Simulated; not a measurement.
# Cs2KAsF6 (Fm-3m): projected density of states

Wanted for Cs2KAsF6 (Fm-3m): a projected density of states.

All numbers are computed with the Python package of the program. Level of theory: DFT LDA, plane waves, PAW.

### Step 1. The system

It takes space group Fm-3m (No. 225, cubic). Conventional cell: a = 9.411 Å, b = 9.411 Å, c = 9.411 Å, α = 90.00°, β = 90.00°, γ = 90.00°. Around K (site symmetry m-3m) lie 6 F at 2.62 Å. Cs (site symmetry -43m) has 12 F at 3.34 Å as nearest neighbours. As (site symmetry m-3m) has 6 F at 2.08 Å as nearest neighbours. Around F (site symmetry 4mm) lie 1 As at 2.08 Å and 1 K at 2.62 Å.

No structure file is read: the coordinates are typed or built in the script.

### Step 2. Script

run_pdos.py reads:

```python
"""Which atoms and shells make the states of Cs2KAsF6."""

from dataclasses import dataclass

import dft as az
import numpy as np


@dataclass(frozen=True)
class Options:
    mesh: tuple[int, ...] = (3, 3, 3)
    xc: str = "lda"
    cutoff_ev: int = 420
    extra_bands: int = 26


settings = Options()


def main() -> None:
    system = (
        az.Lattice.fcc(9.411144)
        .space_group(225)
        .atom("K", [0.5, 0.0, 0.0])
        .atom("Cs", [0.25, 0.25, 0.75])
        .atom("As", [0.0, 0.0, 0.0])
        .atom("F", [0.2215, 0.0, 0.0])
        .primitive()
    )

    model = (
        system.calculation()
        .kpoints(*settings.mesh, center="gamma")
        .functional(settings.xc)
        .occupations(az.OccupationsMethod.FIXED)
        .basis(settings.cutoff_ev)
        .scf(extra_bands=settings.extra_bands)
        .density_of_states(projected=True, method="smearing", broadening_width=0.15, energy_step=0.1)
    )
    session = model.session()
    planned = session.plan(threads=1)
    done = planned.execute()
    rep = done.report

    dos = done.density_of_states()
    energy = np.asarray(dos.energies_ev) - dos.fermi_ev
    curves = {}
    for site in done.projected_density_of_states().sites:
        for shell in site.shells:
            weight = sum(np.sum(curve.g_bin_mean_per_ev, axis=0) for curve in shell.curves)
            name = f"{site.species} {shell.label}"
            curves[name] = curves.get(name, 0) + weight

    step = energy[1] - energy[0]
    windows = [(-6, -3), (-3, 0), (0, 4)]
    print("states by shell in windows of E - E_F (eV):", windows)
    for name, g in curves.items():
        print(f"{name:8s}", " ".join(f"{step * g[(energy >= a) & (energy < b)].sum():8.3f}" for a, b in windows))
    filled = (energy < 0) & (energy > -6)
    for name, g in curves.items():
        if g[filled].sum() * step > 0.5:
            print(f"centre of {name}: {np.average(energy[filled], weights=g[filled]):.2f} eV")


if __name__ == "__main__":
    main()
```

### Step 3. Running it

Run with:

```bash
$ python run_pdos.py
```

The program printed:

```text
states by shell in windows of E - E_F (eV): [(-6, -3), (-3, 0), (0, 4)]
K 3S        0.002    0.002    0.000
K 4S        0.033    0.025    0.004
K 3P        0.053    0.035    0.004
Cs 5S       0.004    0.005    0.000
Cs 6S       0.066    0.094    0.011
Cs 5P       0.265    0.365    0.001
As 4S       0.001    0.263    0.254
As 4P       1.216    0.008    0.000
As 3D       0.001    0.001    0.000
F 2S        0.107    0.019    0.011
F 2P        9.024   23.152    0.678
centre of Cs 5P: -3.41 eV
centre of As 4P: -4.61 eV
centre of F 2P: -2.83 eV
```

Run time: 4 s. Hardware: 1 thread of Arm Neoverse V2, shared host; peak memory 0.5 GiB.

Lines on the test bed's own set-up are left out of the output.

### Step 4. What the engine kept of the run

The report of the run holds:

```
                                                                  item         value
                                                     SCF cycles in all             7
                                                       k-points solved             4
                                                           plane waves          4015
                                                                 bands            68
                                                     valence electrons            84
                                                      free energy (eV)  -22050.85608
                                                      Fermi level (eV)         3.194
lowest empty less highest filled level on the mesh, by band count (eV)         4.599
```

### Step 5. Density of states

From dos.tsv among the run's results, states per cell in windows of 2 eV from the Fermi level (on a coarse mesh the curve is spiky, and it ends where the bands solved end):

```
from  to  states
 -10  -8    2.00
  -8  -6   11.94
  -6  -4    6.06
  -4  -2   27.27
  -2   0    1.75
   0   2    0.97
   2   4    0.00
   4   6    6.20
   6   8   15.47
```

### Step 6. Results

| quantity | value |
| --- | --- |
| free energy | -22050.8561 eV (-2205.0856 eV/atom) |
| gap on the mesh | 4.60 eV |

On the mesh the gap is 4.60 eV; the true edges may lie between its points. Spin-orbit coupling is missing; it shifts edges that sit on the heavy atoms' p or d states. Notes:
- Along an axis with an odd division the mesh misses the point at one half; a gap read on a finite mesh is an upper bound on this functional's gap.
- The empty d shell of the heavier alkali and alkaline-earth atoms, which makes much of a conduction band, may have no channel.
- The crystal has a gap of about 4.60 eV on the mesh; any density of states at or just above the Fermi level is the tail of the broadening.
- This cell is a computed structure, which may not be the phase found in nature.
- Curves are summed over the cell's atoms. Only shells that the potentials hold have channels, so projections don't add up to the total, least of all where a shell is missing (p of most metals); heights and places of peaks move with the mesh.
- The density of states is complete only as far up as bands were computed.
- A band centre counts only the states inside the window taken.
